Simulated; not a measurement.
**SiAs+ (singlet): one geometry, many settings at distance Si1–As2 = 1.858 Å**

Aim: run SiAs+ (singlet) at one geometry under a spread of methods and options, and see what each costs and gives.

The runs use an electronic-structure code, Gaussian basis; the settings change from run to run.

34 further runs of the same task are left out: 1 for a known fault of the program, 26 that didn't finish, 7 set aside as unsound or not needed.

## 1. The geometry

The geometry derives from a PBE0/def2-TZVP stationary point (not a proven minimum). One bond is set to the value named and the two fragments are kept rigid. No spin-orbit coupling is included. The filled d shell of As may be among the frozen orbitals whatever the setting's name suggests; the logs give the count.

2 atoms, charge 1, spin multiplicity 1.

Atoms are counted from 1 here; the program's logs count them from 0.

Bond lengths: Si1–As2 1.858 Å.

## 2. HF/def2-SVP

in.yaml reads:

```yaml
crystal:
  periodic: [false, false, false]
  atoms:
    - {symbol: Si, position_ang: [0.000000, 0.000000, 0.000000]}
    - {symbol: As, position_ang: [0.000000, 0.000000, 1.858000]}
basis:
  gaussian: {orbitals: def2-SVP}
total_charge: 1
magnetization: {spin_polarized: false}
hamiltonian: {xc: hf}
scf: {lower_state_search: light}
output: {forces: true, orbitals: {seedname: orbitals}}
```

Launch:

```
$ dft run in.yaml --threads 1 --pin off --events-out ev --progress --plain --max-ram 2393MiB
```

Log:

```text
Functional definition: HF
  name "HF"
  cite "Fock, Z. Phys. 61, 126 (1930) doi:10.1007/BF01340294"
  parent pbe
  exchange = exact_x
  correlation = 0
482 factors; integrals over basis functions are off by at most 1.1e-3 eV
mean field evaluation 1: about -68633.7897 eV, gradient 1.8e1 eV
mean field evaluation 2: about -68633.8105 eV, gradient 1.8e1 eV
mean field evaluation 4: about -68635.1013 eV, gradient 1.4e0 eV
mean field evaluation 8: about -68635.1118 eV, gradient 9.6e-5 eV
mean field evaluation 16: about -68635.1118 eV, gradient 5.9e-5 eV
mean field evaluation 32: about -68635.0857 eV, gradient 1.2e0 eV
mean field evaluation 64: about -68635.1531 eV, gradient 2.1e-1 eV
mean field evaluation 96: about -68635.0595 eV, gradient 6.1e-1 eV
mean field evaluation 128: about -68635.1118 eV, gradient 4.4e-4 eV
mean field -68635.16068088 eV, -2522.2956324394 hartree, gradient 1.7e-5 eV, S^2 0.000000; 5 other end points of the search recorded, 0 dependent functions left out
the calculation of the forces begins
reference -68635.16068088 eV, -2522.2956324394 hartree; 23, 23 occupied and 27, 27 virtual orbitals, 482 factors
Total energy: -68635.16068088 eV, -2522.2956324394 hartree
Atom 0 at     0.000000     0.000000     0.000000 Å, force    -0.000001    -0.000000    -9.575073 eV/Å
Atom 1 at     0.000000     0.000000     1.858000 Å, force     0.000001     0.000000     9.575073 eV/Å
Dipole moment:     0.359082    -0.000000    -0.654461 e Å
```

Run time: 1.3 s. Hardware: 1 thread of Intel Xeon Platinum 8488C, shared host.

## 3. CISD/6-31G

in.yaml reads:

```yaml
crystal:
  periodic: [false, false, false]
  atoms:
    - {symbol: Si, position_ang: [0.000000, 0.000000, 0.000000]}
    - {symbol: As, position_ang: [0.000000, 0.000000, 1.858000]}
basis:
  gaussian: {orbitals: 6-31G}
total_charge: 1
correlation: {active_space: {ras: {orbitals: [4, 0, 19], electrons: 8, max_holes: 2, max_particles: 2}, fixed_orbitals: true}}
accuracy: high
output: {forces: true}
```

Same command.

Log:

```text
Functional definition: HF
  name "HF"
  cite "Fock, Z. Phys. 61, 126 (1930) doi:10.1007/BF01340294"
  parent pbe
  exchange = exact_x
  correlation = 0
679 factors; integrals over basis functions are off by at most 4.0e-9 eV
mean field evaluation 1: about -68632.9383 eV, gradient 1.7e1 eV
mean field evaluation 2: about -68633.0510 eV, gradient 1.8e1 eV
mean field evaluation 4: about -68634.2957 eV, gradient 8.7e-1 eV
mean field evaluation 8: about -68634.3032 eV, gradient 3.2e-3 eV
mean field evaluation 16: about -68632.8248 eV, gradient 1.1e1 eV
mean field evaluation 32: about -68634.2742 eV, gradient 2.7e0 eV
mean field evaluation 64: about -68633.3107 eV, gradient 8.1e0 eV
mean field -68634.30318161 eV, -2522.2641199227 hartree, gradient 2.3e-8 eV, S^2 0.000000; 9 other end points of the search recorded, 0 dependent functions left out
reference -68634.30318161 eV, -2522.2641199227 hartree; 23, 23 occupied and 19, 19 virtual orbitals, 679 factors
state -68637.91302460 eV, -2522.3967792057 hartree
the calculation of the forces begins
Total energy: -68637.91302460 eV, -2522.3967792057 hartree
Atom 0 at     0.000000     0.000000     0.000000 Å, force    -0.000000     0.000000    -9.805338 eV/Å
Atom 1 at     0.000000     0.000000     1.858000 Å, force     0.000000    -0.000000     9.805338 eV/Å
Dipole moment:    -0.000000    -0.000000    -0.622882 e Å
```

It took 2.2 s on 1 thread of Intel Xeon Platinum 8488C, shared host.

From the report: 2,181 determinants.

## 4. BCCD on RHF/6-31G

in.yaml reads:

```yaml
crystal:
  periodic: [false, false, false]
  atoms:
    - {symbol: Si, position_ang: [0.000000, 0.000000, 0.000000]}
    - {symbol: As, position_ang: [0.000000, 0.000000, 1.858000]}
basis:
  gaussian: {orbitals: 6-31G, point_charges: [{charge: 1.00, position_ang: [4.513, -0.349, 0.093]}]}
total_charge: 1
magnetization: {spin_polarized: false}
correlation: {method: bccd, electrons: outside_noble_gas, diis_vectors: 2}
scf: {lower_state_search: off}
output: {forces: true}
```

Same command.

Log:

```text
Functional definition: HF
  name "HF"
  cite "Fock, Z. Phys. 61, 126 (1930) doi:10.1007/BF01340294"
  parent pbe
  exchange = exact_x
  correlation = 0
these checks for a lower state are left out or cut short: starts, cluster_reference, orbital_swaps, neighbouring_geometries, increment
390 factors; integrals over basis functions are off by at most 2.0e-4 eV
mean field evaluation 1: about -68630.3652 eV, gradient 1.6e1 eV
mean field evaluation 2: about -68630.4081 eV, gradient 1.6e1 eV
mean field evaluation 4: about -68631.4093 eV, gradient 9.3e-1 eV
mean field evaluation 8: about -68631.4429 eV, gradient 4.0e-1 eV
mean field evaluation 16: about -68631.4784 eV, gradient 2.7e-6 eV
mean field -68631.47836006 eV, -2522.1603096455 hartree, gradient 2.7e-6 eV, S^2 0.000000; 0 other end points of the search recorded, 0 dependent functions left out; unrestricted orbitals would lower it
19 core orbitals not correlated: weight in the atoms' cores, before any rotation towards them, 0.999 or more for the frozen orbitals, at most 0.001 for the correlated occupied ones
reference -68631.47836006 eV, -2522.1603096455 hartree; 4, 4 occupied and 19, 19 virtual orbitals, 390 factors
second order -3.41736640 eV of doubles, -0.00000000 eV of singles
cycle   1  -3.40109164 eV  change    1.6e-2 eV  update   1.3e-1
cycle   2  -3.65637632 eV  change   -2.6e-1 eV  update   6.2e-2
cycle   3  -3.79290323 eV  change   -1.4e-1 eV  update   4.9e-2
cycle   4  -3.84023438 eV  change   -4.7e-2 eV  update   3.1e-2
cycle   5  -3.90519622 eV  change   -6.5e-2 eV  update   2.0e-2
cycle   6  -3.90676390 eV  change   -1.6e-3 eV  update   1.5e-2
cycle   7  -3.91070694 eV  change   -3.9e-3 eV  update   1.1e-2
cycle   8  -3.88945250 eV  change    2.1e-2 eV  update   6.2e-3
cycle   9  -3.88890583 eV  change    5.5e-4 eV  update   2.8e-3
cycle  10  -3.88463343 eV  change    4.3e-3 eV  update   1.9e-3
cycle  11  -3.88051489 eV  change    4.1e-3 eV  update   1.3e-3
cycle  12  -3.87978517 eV  change    7.3e-4 eV  update   9.0e-4
cycle  13  -3.87827069 eV  change    1.5e-3 eV  update   7.5e-4
cycle  14  -3.87806400 eV  change    2.1e-4 eV  update   4.5e-4
cycle  15  -3.87814104 eV  change   -7.7e-5 eV  update   3.2e-4
cycle  16  -3.87826017 eV  change   -1.2e-4 eV  update   2.2e-4
cycle  17  -3.87861667 eV  change   -3.6e-4 eV  update   1.4e-4
cycle  18  -3.87875902 eV  change   -1.4e-4 eV  update   8.9e-5
cycle  19  -3.87891481 eV  change   -1.6e-4 eV  update   6.1e-5
cycle  20  -3.87899981 eV  change   -8.5e-5 eV  update   4.5e-5
cycle  21  -3.87903216 eV  change   -3.2e-5 eV  update   3.4e-5
cycle  22  -3.87906563 eV  change   -3.3e-5 eV  update   2.9e-5
cycle  23  -3.87907893 eV  change   -1.3e-5 eV  update   2.0e-5
cycle  24  -3.87906928 eV  change    9.6e-6 eV  update   1.5e-5
cycle  25  -3.87905494 eV  change    1.4e-5 eV  update   1.0e-5
cycle  26  -3.87903968 eV  change    1.5e-5 eV  update   6.3e-6
cycle  27  -3.87903321 eV  change    6.5e-6 eV  update   4.2e-6
cycle  28  -3.87902558 eV  change    7.6e-6 eV  update   3.0e-6
cycle  29  -3.87902227 eV  change    3.3e-6 eV  update   2.1e-6
cycle  30  -3.87902120 eV  change    1.1e-6 eV  update   1.7e-6
cycle  31  -3.87901962 eV  change    1.6e-6 eV  update   1.4e-6
cycle  32  -3.87901915 eV  change    4.7e-7 eV  update   8.3e-7
cycle  33  -3.87902005 eV  change   -9.0e-7 eV  update   6.1e-7
cycle  34  -3.87902099 eV  change   -9.4e-7 eV  update   4.6e-7
cycle  35  -3.87902165 eV  change   -6.6e-7 eV  update   2.6e-7
the calculation of the forces begins
Total energy: -68635.35738172 eV, -2522.3028610619 hartree
Atom 0 at     0.000000     0.000000     0.000000 Å, force    -0.386842     0.029915   -10.268158 eV/Å
Atom 1 at     0.000000     0.000000     1.858000 Å, force    -0.138965     0.010746    10.314534 eV/Å
Dipole moment:    -0.204575     0.015820    -0.493723 e Å
Checks for a lower state left out: starts, cluster_reference, orbital_swaps, neighbouring_geometries, increment
```

It took 1.1 s on 1 thread of Intel Xeon Platinum 8488C, shared host.

From the report: correlation -3.8790 eV; largest double amplitude 0.19.

## 5. HF/6-31G*

in.yaml reads:

```yaml
crystal:
  periodic: [false, false, false]
  atoms:
    - {symbol: Si, position_ang: [0.000000, 0.000000, 0.000000]}
    - {symbol: As, position_ang: [0.000000, 0.000000, 1.858000]}
basis:
  gaussian: {orbitals: "6-31G*"}
total_charge: 1
magnetization: {spin_polarized: true, initial_magnetization: 0}
hamiltonian: {xc: hf}
output: {orbitals: {seedname: orbitals}}
```

Launched as before.

Log:

```text
Functional definition: HF
  name "HF"
  cite "Fock, Z. Phys. 61, 126 (1930) doi:10.1007/BF01340294"
  parent pbe
  exchange = exact_x
  correlation = 0
496 factors; integrals over basis functions are off by at most 8.3e-4 eV
mean field evaluation 1: about -68635.4853 eV, gradient 1.4e1 eV
mean field evaluation 2: about -68635.5203 eV, gradient 1.4e1 eV
mean field evaluation 4: about -68636.8630 eV, gradient 1.1e0 eV
mean field evaluation 8: about -68636.8748 eV, gradient 1.5e-3 eV
mean field evaluation 16: about -68637.0023 eV, gradient 9.6e-1 eV
mean field evaluation 32: about -68638.2316 eV, gradient 2.8e-4 eV
mean field evaluation 64: about -68637.4343 eV, gradient 6.6e-3 eV
mean field evaluation 96: about -68638.2018 eV, gradient 6.6e-2 eV
mean field evaluation 128: about -68638.1475 eV, gradient 3.4e-1 eV
mean field evaluation 160: about -68638.2224 eV, gradient 2.2e-1 eV
mean field evaluation 192: about -68632.3912 eV, gradient 1.1e1 eV
mean field evaluation 224: about -68636.8727 eV, gradient 2.0e-1 eV
mean field evaluation 256: about -68638.0258 eV, gradient 6.1e0 eV
mean field evaluation 288: about -68636.8748 eV, gradient 4.5e-4 eV
mean field -68638.23162029 eV, -2522.4084873813 hartree, gradient 4.3e-6 eV, S^2 1.064179; 8 other end points of the search recorded, 0 dependent functions left out
reference -68638.23162029 eV, -2522.4084873813 hartree; 23, 23 occupied and 31, 31 virtual orbitals, 496 factors
Total energy: -68638.23162029 eV, -2522.4084873813 hartree
```

Wall time 4.6 s (1 thread of Intel Xeon Platinum 8488C, shared host).

From the report: ⟨S²⟩ of the determinant 1.064 (pure singlet: 0.00). The determinant is far from a pure spin state, so its energy mixes those of several spin states (harmless only where they are near-degenerate, as at dissociation).

## 6. MRCISD+Q(relaxed)(2,7)/cc-pVDZ

in.yaml reads:

```yaml
crystal:
  periodic: [false, false, false]
  atoms:
    - {symbol: Si, position_ang: [0.000000, 0.000000, 0.000000]}
    - {symbol: As, position_ang: [0.000000, 0.000000, 1.858000]}
basis:
  gaussian: {orbitals: cc-pVDZ}
total_charge: 1
correlation: {method: fic_mrcisd_q_relaxed, electrons: outside_noble_gas, active_space: {window: {electrons: 2, orbitals: 7}}}
```

Same command.

Log:

```text
Functional definition: HF
  name "HF"
  cite "Fock, Z. Phys. 61, 126 (1930) doi:10.1007/BF01340294"
  parent pbe
  exchange = exact_x
  correlation = 0
514 factors; integrals over basis functions are off by at most 1.1e-3 eV
mean field evaluation 1: about -68643.2135 eV, gradient 1.7e1 eV
mean field evaluation 2: about -68643.2223 eV, gradient 1.7e1 eV
mean field evaluation 4: about -68644.4485 eV, gradient 1.5e0 eV
mean field evaluation 8: about -68644.4614 eV, gradient 5.0e-3 eV
mean field evaluation 16: about -68644.4614 eV, gradient 8.0e-6 eV
mean field evaluation 32: about -68644.4614 eV, gradient 2.3e-5 eV
mean field evaluation 64: about -68644.0340 eV, gradient 4.9e-2 eV
mean field -68644.50507238 eV, -2522.6390324932 hartree, gradient 1.5e-6 eV, S^2 0.000000; 10 other end points of the search recorded, 0 dependent functions left out; unrestricted orbitals would lower it
reference -68644.46135716 eV, -2522.6374259885 hartree; 23, 23 occupied and 22, 22 virtual orbitals, 514 factors
state -68645.62480401 eV, -2522.6801818717 hartree
contracted CI cycle   1: correlation 0.00000000 eV, 0.0000000000 hartree, residual 1.29e1 eV
contracted CI cycle   2: correlation -3.69629120 eV, -0.1358361961 hartree, residual 2.97e0 eV
contracted CI cycle   3: correlation -3.94189686 eV, -0.1448620378 hartree, residual 1.38e0 eV
contracted CI cycle   4: correlation -3.99681557 eV, -0.1468802630 hartree, residual 7.96e-1 eV
contracted CI cycle   5: correlation -4.02026347 eV, -0.1477419573 hartree, residual 4.60e-1 eV
contracted CI cycle   6: correlation -4.02819717 eV, -0.1480335154 hartree, residual 2.77e-1 eV
contracted CI cycle   7: correlation -4.03106593 eV, -0.1481389406 hartree, residual 1.87e-1 eV
contracted CI cycle   8: correlation -4.03240233 eV, -0.1481880525 hartree, residual 1.14e-1 eV
contracted CI cycle   9: correlation -4.03291548 eV, -0.1482069104 hartree, residual 6.71e-2 eV
contracted CI cycle  10: correlation -4.03307049 eV, -0.1482126068 hartree, residual 3.76e-2 eV
contracted CI cycle  11: correlation -4.03312039 eV, -0.1482144404 hartree, residual 2.30e-2 eV
contracted CI cycle  12: correlation -4.03314076 eV, -0.1482151893 hartree, residual 1.50e-2 eV
contracted CI cycle  13: correlation -4.03314878 eV, -0.1482154838 hartree, residual 9.63e-3 eV
contracted CI cycle  14: correlation -4.03315161 eV, -0.1482155879 hartree, residual 5.65e-3 eV
contracted CI cycle  15: correlation -4.03315258 eV, -0.1482156234 hartree, residual 2.68e-3 eV
contracted CI cycle  16: correlation -4.03315278 eV, -0.1482156310 hartree, residual 1.14e-3 eV
contracted CI cycle  17: correlation -4.03315282 eV, -0.1482156325 hartree, residual 5.18e-4 eV
state -68645.62480401 eV, -2522.6801818717 hartree; corrected -68650.21331116 eV, -2522.8488063994 hartree
Total energy: -68650.21331116 eV, -2522.8488063994 hartree
```

Wall time 19 s (1 thread of Intel Xeon Platinum 8488C, shared host).

From the report: 49 determinants; active occupations 1.81, 0.17, 0.02, 0.01, 0.00, 0.00, 0.00.

## 7. CCSD(T) on UHF/6-31G*

in.yaml reads:

```yaml
crystal:
  periodic: [false, false, false]
  atoms:
    - {symbol: Si, position_ang: [0.000000, 0.000000, 0.000000]}
    - {symbol: As, position_ang: [0.000000, 0.000000, 1.858000]}
basis:
  gaussian: {orbitals: "6-31G*"}
total_charge: 1
magnetization: {spin_polarized: true, initial_magnetization: 0}
correlation: {method: ccsd_t, electrons: valence}
```

Same command.

Log:

```text
Functional definition: HF
  name "HF"
  cite "Fock, Z. Phys. 61, 126 (1930) doi:10.1007/BF01340294"
  parent pbe
  exchange = exact_x
  correlation = 0
496 factors; integrals over basis functions are off by at most 8.3e-4 eV
mean field evaluation 1: about -68635.4853 eV, gradient 1.4e1 eV
mean field evaluation 2: about -68635.5203 eV, gradient 1.4e1 eV
mean field evaluation 4: about -68636.8630 eV, gradient 1.1e0 eV
mean field evaluation 8: about -68636.8748 eV, gradient 1.5e-3 eV
mean field evaluation 16: about -68637.0023 eV, gradient 9.6e-1 eV
mean field evaluation 32: about -68638.2316 eV, gradient 2.8e-4 eV
mean field evaluation 64: about -68637.4343 eV, gradient 6.6e-3 eV
mean field evaluation 96: about -68637.4514 eV, gradient 7.6e0 eV
mean field evaluation 128: about -68636.4451 eV, gradient 8.7e-1 eV
mean field evaluation 160: about -68638.2316 eV, gradient 1.7e-5 eV
mean field evaluation 192: about -68637.9340 eV, gradient 1.3e0 eV
mean field evaluation 224: about -68638.2313 eV, gradient 1.1e-1 eV
mean field evaluation 256: about -68638.1852 eV, gradient 1.5e0 eV
mean field evaluation 288: about -68638.2314 eV, gradient 6.4e-2 eV
mean field evaluation 320: about -68637.6155 eV, gradient 3.2e-1 eV
mean field evaluation 352: about -68632.6956 eV, gradient 1.2e1 eV
mean field evaluation 384: about -68638.2297 eV, gradient 9.9e-2 eV
mean field evaluation 416: about -68636.8748 eV, gradient 1.6e-2 eV
mean field evaluation 448: about -68638.2173 eV, gradient 2.7e-1 eV
mean field evaluation 480: about -68637.6001 eV, gradient 7.8e-1 eV
mean field evaluation 512: about -68636.8748 eV, gradient 5.0e-3 eV
mean field evaluation 544: about -68636.4540 eV, gradient 2.0e-1 eV
mean field evaluation 576: about -68636.4578 eV, gradient 1.5e-3 eV
mean field evaluation 608: about -68634.6053 eV, gradient 9.6e-2 eV
mean field evaluation 640: about -68638.2203 eV, gradient 2.7e-1 eV
mean field evaluation 672: about -68638.2316 eV, gradient 6.9e-3 eV
mean field evaluation 704: about -68636.4578 eV, gradient 7.8e-3 eV
mean field evaluation 736: about -68634.6059 eV, gradient 3.2e-3 eV
mean field evaluation 768: about -68633.6498 eV, gradient 3.1e0 eV
mean field evaluation 800: about -68633.6965 eV, gradient 8.8e0 eV
mean field evaluation 832: about -68633.1567 eV, gradient 1.8e-1 eV
mean field evaluation 864: about -68633.3291 eV, gradient 4.3e0 eV
mean field evaluation 896: about -68632.7547 eV, gradient 1.4e-2 eV
mean field evaluation 928: about -68636.8436 eV, gradient 1.7e-1 eV
mean field evaluation 960: about -68638.2186 eV, gradient 2.9e-1 eV
mean field evaluation 992: about -68636.4578 eV, gradient 1.9e-2 eV
mean field evaluation 1024: about -68634.6059 eV, gradient 3.0e-4 eV
mean field evaluation 1056: about -68635.9976 eV, gradient 6.0e0 eV
mean field evaluation 1088: about -68638.2265 eV, gradient 1.4e-1 eV
mean field evaluation 1120: about -68638.0034 eV, gradient 3.8e0 eV
mean field evaluation 1152: about -68638.2315 eV, gradient 2.1e-2 eV
mean field evaluation 1184: about -68636.4354 eV, gradient 1.5e0 eV
mean field evaluation 1216: about -68636.3810 eV, gradient 2.6e0 eV
mean field evaluation 1248: about -68634.6059 eV, gradient 1.2e-3 eV
mean field evaluation 1280: about -68636.8621 eV, gradient 8.1e-1 eV
mean field evaluation 1312: about -68638.2226 eV, gradient 2.5e-1 eV
mean field evaluation 1344: about -68636.4578 eV, gradient 1.2e-2 eV
mean field evaluation 1376: about -68634.5996 eV, gradient 5.4e-1 eV
mean field -68638.23162029 eV, -2522.4084873813 hartree, gradient 2.0e-6 eV, S^2 1.064179; 25 other end points of the search recorded, 0 dependent functions left out
determinant -68638.23162029 eV, -2522.4084873813 hartree, with singles and doubles -68646.50329239 eV, -2522.7124657242 hartree
determinant -68637.61858117 eV, -2522.3859586090 hartree, with singles and doubles -68645.72130505 eV, -2522.6837282197 hartree
determinant -68637.43427049 eV, -2522.3791853164 hartree, with singles and doubles -68646.25541775 eV, -2522.7033564993 hartree
determinant -68636.87477343 eV, -2522.3586241787 hartree, with singles and doubles -68646.41680868 eV, -2522.7092875064 hartree
determinant -68636.45779341 eV, -2522.3433004456 hartree, with singles and doubles -68645.04801668 eV, -2522.6589853282 hartree
determinant -68638.23162029 eV, -2522.4084873813 hartree, with singles and doubles -68646.50647063 eV, -2522.7125825222 hartree
determinant -68637.43427049 eV, -2522.3791853164 hartree, with singles and doubles -68646.30466478 eV, -2522.7051662943 hartree
determinant -68636.87477343 eV, -2522.3586241787 hartree, with singles and doubles -68646.41709930 eV, -2522.7092981864 hartree
14 core orbitals not correlated: weight in the atoms' cores, before any rotation towards them, 1.000 or more for the frozen orbitals, at most 0.000 for the correlated occupied ones
reference -68636.87477343 eV, -2522.3586241787 hartree; 9, 9 occupied and 31, 31 virtual orbitals, 496 factors
second order -9.49972202 eV of doubles, -0.00000000 eV of singles
cycle   1  -9.54231955 eV  change    6.3e-6 eV  update   2.6e-6
perturbative correction -0.43606115 eV, -0.0160249517 hartree
Total energy: -68646.85315413 eV, -2522.7253229059 hartree
```

Run time: 22 s. Hardware: 1 thread of Intel Xeon Platinum 8488C, shared host.

From the report: ⟨S²⟩ of the determinant 0.000 (pure singlet: 0.00); correlation -9.9784 eV; T1 0.019; largest double amplitude 0.16.

## 8. The runs in one table

Where basis and cores are those of an earlier FCI/6-31G run (-68638.5497 eV), and the state is the same kind, the miss against it is given.

| level | correlated | functions | energy (eV) | from FCI (meV) | time |
| --- | --- | --- | --- | --- | --- |
| HF/def2-SVP |  | 50 | -68635.1607 |  | 1.3 s |
| CISD/6-31G | outside noble gas | 42 | -68637.9130 | 636.7 | 2.2 s |
| BCCD on RHF/6-31G (beside a point charge) | outside noble gas | 42 | -68635.3574 |  | 1.1 s |
| HF/6-31G* |  | 54 | -68638.2316 |  | 4.6 s |
| MRCISD+Q(relaxed)(2,7)/cc-pVDZ | outside noble gas | 45 | -68650.2133 |  | 19 s |
| CCSD(T) on UHF/6-31G* | valence | 54 | -68646.8532 |  | 22 s |

## 9. Summary of results

| quantity | value |
| --- | --- |
| runs | 6 |
| quickest | BCCD on RHF/6-31G (beside a point charge), 1.1 s |
| slowest | CCSD(T) on UHF/6-31G*, 22 s |

Total energies in different bases, with other cores or another treatment of relativity can't be set against each other. CCSD(T) on UHF/6-31G* took 19 times as long as BCCD on RHF/6-31G (beside a point charge); the jobs differ in more than the method.
